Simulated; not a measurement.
# YbPb: pressure against volume

How stiff is YbPb, and at what volume does the pressure vanish? The cell is scaled evenly, atoms carried along, and solved with LAPW, PAW and all-electron datasets made for the crystal.

Computed with an electronic-structure code (DFT PBE, scalar-relativistic, unless a step's input says otherwise).

## 1. The system as given

It takes space group P4/mmm (No. 123, tetragonal). Conventional cell: a = 3.596 Å, b = 3.596 Å, c = 4.443 Å, α = 90.00°, β = 90.00°, γ = 90.00°. Yb (site symmetry 4/mmm) is surrounded by 8 Pb at 3.38 Å and 4 Yb at 3.60 Å. Pb (site symmetry 4/mmm) has 8 Yb at 3.38 Å and 4 Pb at 3.60 Å as nearest neighbours.

As a file:

```xyz
2
Lattice="3.5956 0.0000 0.0000 0.0000 3.5956 0.0000 0.0000 0.0000 4.4430" Properties=species:S:1:pos:R:3 pbc="T T T"
Yb    1.7978    1.7978    2.2215
Pb    0.0000    0.0000    0.0000
```

The structure is an experimental refinement, used without relaxation.

Atoms are numbered in the order of the input: Yb1, Pb2.

## 2. Volume × 0.9405, LAPW

input.yaml reads:

```yaml
crystal:
  lattice:
    - [3.5228614188, 0.0, 0.0]
    - [0.0, 3.5228614188, 0.0]
    - [0.0, 0.0, 4.3530726288]
  atoms:
    - { symbol: Yb, position: [0.5, 0.5, 0.5] }
    - { symbol: Pb, position: [0.0, 0.0, 0.0] }
kpoints:
  mp_grid: { grid: [9, 9, 8] }
scf:
  occupations: { method: fermi_dirac, width: 0.03 }
hamiltonian:
  xc: pbe
  pseudopotentials: { kind: all_electron, lapw: { basis_error: 0.001 } }
output:
  forces: true
  stress: true
  eigenvalues: true
```

Output (excerpt; [...] marks lines left out):

```text
LAPW: plane waves up to 7.467 Å⁻¹, error target 1.0e-3 eV per atom; small_component_spin mean_spin; Yb in spheres of 1.761 Å, 34 of its electrons in bands, Dirac shells []; Pb in spheres of 1.547 Å, 36 of its electrons in bands, Dirac shells []
[...]
Pseudopotentials: kind: all_electron
Pseudopotential: Yb, LAPW, valence charge 34, Koelling and Harmon's equation, gaussian nucleus
Pseudopotential: Pb, LAPW, valence charge 36, Koelling and Harmon's equation, gaussian nucleus
Functional definition: PBE
[...]
Crystal: 2 atoms, lattice volume = 54.024 Å³
Basis set: ecut = 212.41548666700766 eV, 371 PW (Γ), exchange–correlation at level 2
Bands: 42, of which v1, the nominal top of the filled ones, is band 35 counted from 1 (34 counted from 0)
Symmetry: 16 space group operations
Space group: P4/mmm (ITA 123), of the structure as read, at distance tolerance 3.8e-5 Å
k-points: 75 of 648
[...]
SCF iter   1: F=—  HF=-950613.878904 eV  |F-HF|=—  |Δ(HF+E_count)|=         —  Δρ=6.02e-2  dr2=4.50e0  ethr=6.42e-3  ⟨swp⟩=2.0  Hψ=19235  notcnv=0
[...]
the basis was enlarged: its passes take 303.5 KiB over the memory plan, 1 of 1 planned eigensolver slots
[...]
SCF iter  17: F=-950610.660555 eV  HF=-950610.660555 eV  |F-HF|=7.96e-8  |Δ(HF+E_count)|=   3.28e-8  Δρ=3.23e-6  dr2=1.22e-8  ethr=8.97e-11  ⟨swp⟩=2.7  Hψ=9533  notcnv=0
[...]
SCF converged after 17 iterations
Free energy (F): -950610.660555 eV
[...]
E sigma→0 (E₀):  -950610.658512 eV
Entropy (-TS):   -0.004086 eV (-2.043 meV/atom)
Fermi energy:    17.098722 eV
[...]
--- Forces (eV/Å), atoms counted from 1 ---
  atom   1  Yb     0.00000000     0.00000000     0.00000000
  atom   2  Pb     0.00000000     0.00000000     0.00000000
[...]
--- Stress (GPa, compression-positive) ---
        3.908763       0.000000       0.000000
        0.000000       3.908763       0.000000
        0.000000       0.000000       3.847506
  P = ⅓ Tr σ = 3.8883 GPa (38.883 kbar)
--- Band table (eV; the first three rows and the last of 75) ---
[...]
```

Wall time 39 s (1 thread, shared host).

Read from it: pressure 3.89 GPa; no gap.

## 3. Volume × 0.9405, PAW

input.yaml, as its differences from that of step 2:

```diff
@@ -14,3 +14,3 @@
   xc: pbe
-  pseudopotentials: { kind: all_electron, lapw: { basis_error: 0.001 } }
+  pseudopotentials: { kind: paw }
 output:
@@ -19 +19,2 @@
   eigenvalues: true
+  efg: { contact_densities: true }
```

Output (excerpt; [...] marks lines left out):

```text
Yb, Pb: output.efg is read without spin–orbit coupling, which moves field gradients at and beside such atoms by some per cent and up to a factor of two; PAW files take it under magnetization.noncollinear and magnetization.spin_orbit
[...]
Pseudopotentials: kind: paw
Pseudopotential: Yb, paw, valence charge 24, recommended cutoff 420 eV (normal)
Pseudopotential: Pb, paw, valence charge 14, recommended cutoff 420 eV (normal)
Functional definition: PBE
[...]
Crystal: 2 atoms, lattice volume = 54.024 Å³
Basis set: ecut = 420 eV, 1043 PW (Γ), exchange–correlation on 48×48×60 points (8 copies of the dense FFT grid, shifted against one another)
Bands: 23, of which v1, the nominal top of the filled ones, is band 19 counted from 1 (18 counted from 0)
Symmetry: 16 space group operations
Space group: P4/mmm (ITA 123), of the structure as read, at distance tolerance 3.8e-5 Å
k-points: 75 of 648
[...]
Free energy (F): -25702.344966 eV
[...]
E sigma→0 (E₀):  -25702.342918 eV
Entropy (-TS):   -0.004096 eV (-2.048 meV/atom)
Fermi energy:    13.654773 eV
[...]
--- Forces (eV/Å), atoms counted from 1 ---
  atom   1  Yb     0.00000000     0.00000000     0.00000000
  atom   2  Pb    -0.00000000     0.00000000     0.00000000
[...]
--- Stress (GPa, compression-positive) ---
        3.897419       0.000000       0.000000
        0.000000       3.897419       0.000000
        0.000000       0.000000       3.834489
  P = ⅓ Tr σ = 3.8764 GPa (38.764 kbar)
--- PAW observables at the nuclei: V_zz in 10²¹ V/m², potentials from the cell's mean, atoms counted from 1 ---
  atom   1  Yb V_zz =    -2.984188   η = 0.0000   by run symmetry: allowed
            electrostatic potential = -13564.050695 V   contact ρ = 6428967.053811 e/Å³
  atom   2  Pb V_zz =   -39.082132   η = 0.0000   by run symmetry: allowed
            electrostatic potential = -17483.864460 V   contact ρ = 16532149.057063 e/Å³
--- Band table (eV; the first three rows and the last of 75) ---
[... band rows left out ...]
[...]
```

Wall time 5.6 s (1 thread, shared host).

This run gives: pressure 3.88 GPa; no gap; Vzz Yb1 -2.98 (η = 0.00), Pb2 -39.1 (η = 0.00) (10²¹ V/m²).

## 4. Volume × 0.9405, crystal datasets

input.yaml, as its differences from that of step 3:

```diff
@@ -14,3 +14,3 @@
   xc: pbe
-  pseudopotentials: { kind: paw }
+  pseudopotentials: { kind: all_electron, datasets: crystal }
 output:
```

Output (excerpt; [...] marks lines left out):

```text
[...]
band count auto-derived: 25 (N_el = 38.0; filled up to band 19; 23 by the electrons, moments and atoms)
Yb, Pb: output.efg is read without spin–orbit coupling, which moves field gradients at and beside such atoms by some per cent and up to a factor of two; PAW files take it under magnetization.noncollinear and magnetization.spin_orbit
[...]
Pseudopotentials: kind: all_electron
Pseudopotential: Yb, paw, valence charge 24, recommended cutoff 280 eV (normal), Koelling and Harmon's equation, gaussian nucleus
Pseudopotential: Pb, paw, valence charge 14, recommended cutoff 280 eV (normal), Koelling and Harmon's equation, gaussian nucleus
Functional definition: PBE
[...]
Crystal: 2 atoms, lattice volume = 54.024 Å³
Basis set: ecut = 280 eV, 575 PW (Γ), exchange–correlation on 40×40×48 points (8 copies of the dense FFT grid, shifted against one another)
[...]
Fermi energy:    17.098803 eV
[...]
  The terms above E_closure are by the made datasets' own strengths, without shells solved beside the bands.
--- Forces (eV/Å), atoms counted from 1 ---
  atom   1  Yb     0.00000000     0.00000000     0.00000000
  atom   2  Pb    -0.00000000     0.00000000     0.00000000
[...]
--- Stress (GPa, compression-positive) ---
        3.906580       0.000000       0.000000
        0.000000       3.906580       0.000000
        0.000000       0.000000       3.846446
  P = ⅓ Tr σ = 3.8865 GPa (38.865 kbar)
--- PAW observables at the nuclei: V_zz in 10²¹ V/m², potentials from the cell's mean, atoms counted from 1 ---
  atom   1  Yb V_zz =    -3.005904   η = 0.0000   by run symmetry: allowed
            electrostatic potential = -13564.049417 V   contact ρ = 6426297.559509 e/Å³
  atom   2  Pb V_zz =   -39.006750   η = 0.0000   by run symmetry: allowed
            electrostatic potential = -17483.839999 V   contact ρ = 16520988.465971 e/Å³
--- Band table (eV; the first three rows and the last of 75) ---
[... band rows left out ...]
[...]
```

Wall time 18 s (1 thread, shared host).

This run gives: pressure 3.89 GPa; no gap; Vzz Yb1 -3.01 (η = 0.00), Pb2 -39.0 (η = 0.00) (10²¹ V/m²).

## 5. Volume × 0.98, LAPW

input.yaml reads:

```yaml
crystal:
  lattice:
    - [3.5715054566, 0.0, 0.0]
    - [0.0, 3.5715054566, 0.0]
    - [0.0, 0.0, 4.4131803096]
  atoms:
    - { symbol: Yb, position: [0.5, 0.5, 0.5] }
    - { symbol: Pb, position: [0.0, 0.0, 0.0] }
kpoints:
  mp_grid: { grid: [9, 9, 8] }
scf:
  occupations: { method: fermi_dirac, width: 0.03 }
hamiltonian:
  xc: pbe
  pseudopotentials: { kind: all_electron, lapw: { basis_error: 0.001 } }
output:
  forces: true
  stress: true
  eigenvalues: true
```

Output (excerpt; [...] marks lines left out):

```text
LAPW: plane waves up to 7.359 Å⁻¹, error target 1.0e-3 eV per atom; small_component_spin mean_spin; Yb in spheres of 1.786 Å, 34 of its electrons in bands, Dirac shells []; Pb in spheres of 1.568 Å, 36 of its electrons in bands, Dirac shells []
[...]
Pseudopotentials: kind: all_electron
Pseudopotential: Yb, LAPW, valence charge 34, Koelling and Harmon's equation, gaussian nucleus
Pseudopotential: Pb, LAPW, valence charge 36, Koelling and Harmon's equation, gaussian nucleus
Functional definition: PBE
[...]
Crystal: 2 atoms, lattice volume = 56.293 Å³
Basis set: ecut = 206.30643566386016 eV, 371 PW (Γ), exchange–correlation at level 2
Bands: 42, of which v1, the nominal top of the filled ones, is band 35 counted from 1 (34 counted from 0)
Symmetry: 16 space group operations
Space group: P4/mmm (ITA 123), of the structure as read, at distance tolerance 3.8e-5 Å
k-points: 75 of 648
[...]
SCF iter   1: F=—  HF=-950613.763505 eV  |F-HF|=—  |Δ(HF+E_count)|=         —  Δρ=5.83e-2  dr2=4.61e0  ethr=6.58e-3  ⟨swp⟩=2.0  Hψ=18916  notcnv=0
[...]
the basis was enlarged: its passes take 266.1 KiB over the memory plan, 1 of 1 planned eigensolver slots
[...]
SCF iter  18: F=-950610.700133 eV  HF=-950610.700133 eV  |F-HF|=6.65e-8  |Δ(HF+E_count)|=   4.85e-8  Δρ=3.47e-6  dr2=1.64e-8  ethr=4.43e-11  ⟨swp⟩=2.0  Hψ=9561  notcnv=0
[...]
SCF converged after 18 iterations
Free energy (F): -950610.700133 eV
[...]
E sigma→0 (E₀):  -950610.698222 eV
Entropy (-TS):   -0.003822 eV (-1.911 meV/atom)
Fermi energy:    16.288276 eV
[...]
--- Forces (eV/Å), atoms counted from 1 ---
  atom   1  Yb    -0.00000000     0.00000000     0.00000000
  atom   2  Pb    -0.00000000     0.00000000     0.00000000
[...]
--- Stress (GPa, compression-positive) ---
        1.870237       0.000000       0.000000
        0.000000       1.870237       0.000000
        0.000000       0.000000       1.587041
  P = ⅓ Tr σ = 1.7758 GPa (17.758 kbar)
--- Band table (eV; the first three rows and the last of 75) ---
[...]
```

Wall time 34 s (1 thread, shared host).

In short: pressure 1.78 GPa; no gap.

## 6. Volume × 0.98, PAW

input.yaml, as its differences from that of step 5:

```diff
@@ -14,3 +14,3 @@
   xc: pbe
-  pseudopotentials: { kind: all_electron, lapw: { basis_error: 0.001 } }
+  pseudopotentials: { kind: paw }
 output:
@@ -19 +19,2 @@
   eigenvalues: true
+  efg: { contact_densities: true }
```

Output (excerpt; [...] marks lines left out):

```text
Yb, Pb: output.efg is read without spin–orbit coupling, which moves field gradients at and beside such atoms by some per cent and up to a factor of two; PAW files take it under magnetization.noncollinear and magnetization.spin_orbit
[...]
Pseudopotentials: kind: paw
Pseudopotential: Yb, paw, valence charge 24, recommended cutoff 420 eV (normal)
Pseudopotential: Pb, paw, valence charge 14, recommended cutoff 420 eV (normal)
Functional definition: PBE
[...]
Crystal: 2 atoms, lattice volume = 56.293 Å³
Basis set: ecut = 420 eV, 1099 PW (Γ), exchange–correlation on 48×48×60 points (8 copies of the dense FFT grid, shifted against one another)
Bands: 23, of which v1, the nominal top of the filled ones, is band 19 counted from 1 (18 counted from 0)
Symmetry: 16 space group operations
Space group: P4/mmm (ITA 123), of the structure as read, at distance tolerance 3.8e-5 Å
k-points: 75 of 648
[...]
Free energy (F): -25702.384405 eV
[...]
E sigma→0 (E₀):  -25702.382488 eV
Entropy (-TS):   -0.003833 eV (-1.916 meV/atom)
Fermi energy:    12.983256 eV
[...]
--- Forces (eV/Å), atoms counted from 1 ---
  atom   1  Yb     0.00000000     0.00000000     0.00000000
  atom   2  Pb     0.00000000     0.00000000     0.00000000
[...]
--- Stress (GPa, compression-positive) ---
        1.860260       0.000000       0.000000
        0.000000       1.860260       0.000000
        0.000000       0.000000       1.575454
  P = ⅓ Tr σ = 1.7653 GPa (17.653 kbar)
--- PAW observables at the nuclei: V_zz in 10²¹ V/m², potentials from the cell's mean, atoms counted from 1 ---
  atom   1  Yb V_zz =    -2.585609   η = 0.0000   by run symmetry: allowed
            electrostatic potential = -13563.272091 V   contact ρ = 6428961.456660 e/Å³
  atom   2  Pb V_zz =   -37.894610   η = 0.0000   by run symmetry: allowed
            electrostatic potential = -17483.074439 V   contact ρ = 16532162.173945 e/Å³
--- Band table (eV; the first three rows and the last of 75) ---
[... band rows left out ...]
[...]
```

Wall time 5.1 s (1 thread, shared host).

Result: pressure 1.77 GPa; no gap; Vzz Yb1 -2.59 (η = 0.00), Pb2 -37.9 (η = 0.00) (10²¹ V/m²).

(Part 1 of 2 ends here.)
